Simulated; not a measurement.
TlPt:

```
CELL_PARAMETERS angstrom
5.60500 0.00000 0.00000
-2.80250 4.85407 0.00000
0.00000 0.00000 4.63900
ATOMIC_POSITIONS crystal
Tl 0.00000 0.50000 0.00000
Tl 0.50000 0.50000 0.00000
Tl 0.50000 0.00000 0.00000
Pt 0.66667 0.33333 0.50000
Pt 0.33333 0.66667 0.50000
Pt 0.00000 0.00000 0.00000
```

* Program: an electronic-structure code
* Task: relaxation of cell and atoms
* Functional: PBE
* Potentials or basis: SPMS NC
* Cutoff: 571 eV (not typed: the program's choice for these potentials)
* k mesh: 6 × 6 × 6
* Occupations: fermi-dirac, width 0.05 eV
* Spin: no spin polarisation

At the start: volume 21.04 Å³/atom.

Q: How do energy, volume and symmetry change on relaxing?

A: It ends after 15 steps and the volume is 25.41 Å³/atom (+20.8 %); space group P6/mmm (No. 191, to 0.05 Å).

The path:
```csv
step,energy change (eV),largest force (eV/Å),volume (Å³)
1,0.0000,0.0000,126.21
2,-0.8394,0.0000,140.10
3,-1.0687,0.0000,142.74
4,-1.2936,0.0000,144.09
5,-1.3592,0.0000,144.84
6,-1.3587,0.0000,147.75
7,-1.3624,0.0000,146.32
8,-1.4078,0.0000,146.32
9,-1.4228,0.0000,148.02
10,-1.4338,0.0000,149.83
11,-1.4355,0.0000,153.55
12,-1.4455,0.0000,151.52
13,-1.4480,0.0000,152.59
14,-1.4482,0.0000,152.44
15,-1.4503,0.0000,152.44
```

Final structure:
```
Tl Pt
1.0
     6.74359    0.00000    0.00000
    -3.37179    5.84012    0.00000
     0.00000    0.00000    3.87062
Tl Pt
3 3
Direct
  0.00000 0.50000 0.00000
  0.50000 0.50000 0.00000
  0.50000 0.00000 0.00000
  0.66667 0.33333 0.50000
  0.33333 0.66667 0.50000
  0.00000 0.00000 0.00000
```

Caveat: the volume moved by over 15 %; the plane-wave basis is chosen anew once the cell has moved, so the energies of steps on either side of that aren't comparable.

Run time: the PBE cell relaxation behind this (6 atoms in its input) took 2.9 min on 2 threads of Arm Neoverse V1, with a peak memory of 0.58 GiB. Launch command: `dft run input.yaml --threads 2 --pin off --max-ram 5632MiB --backend cpu --events-out ev --progress --plain --runs-dir out`. The host was shared, so the time is rough. The program was a development build.
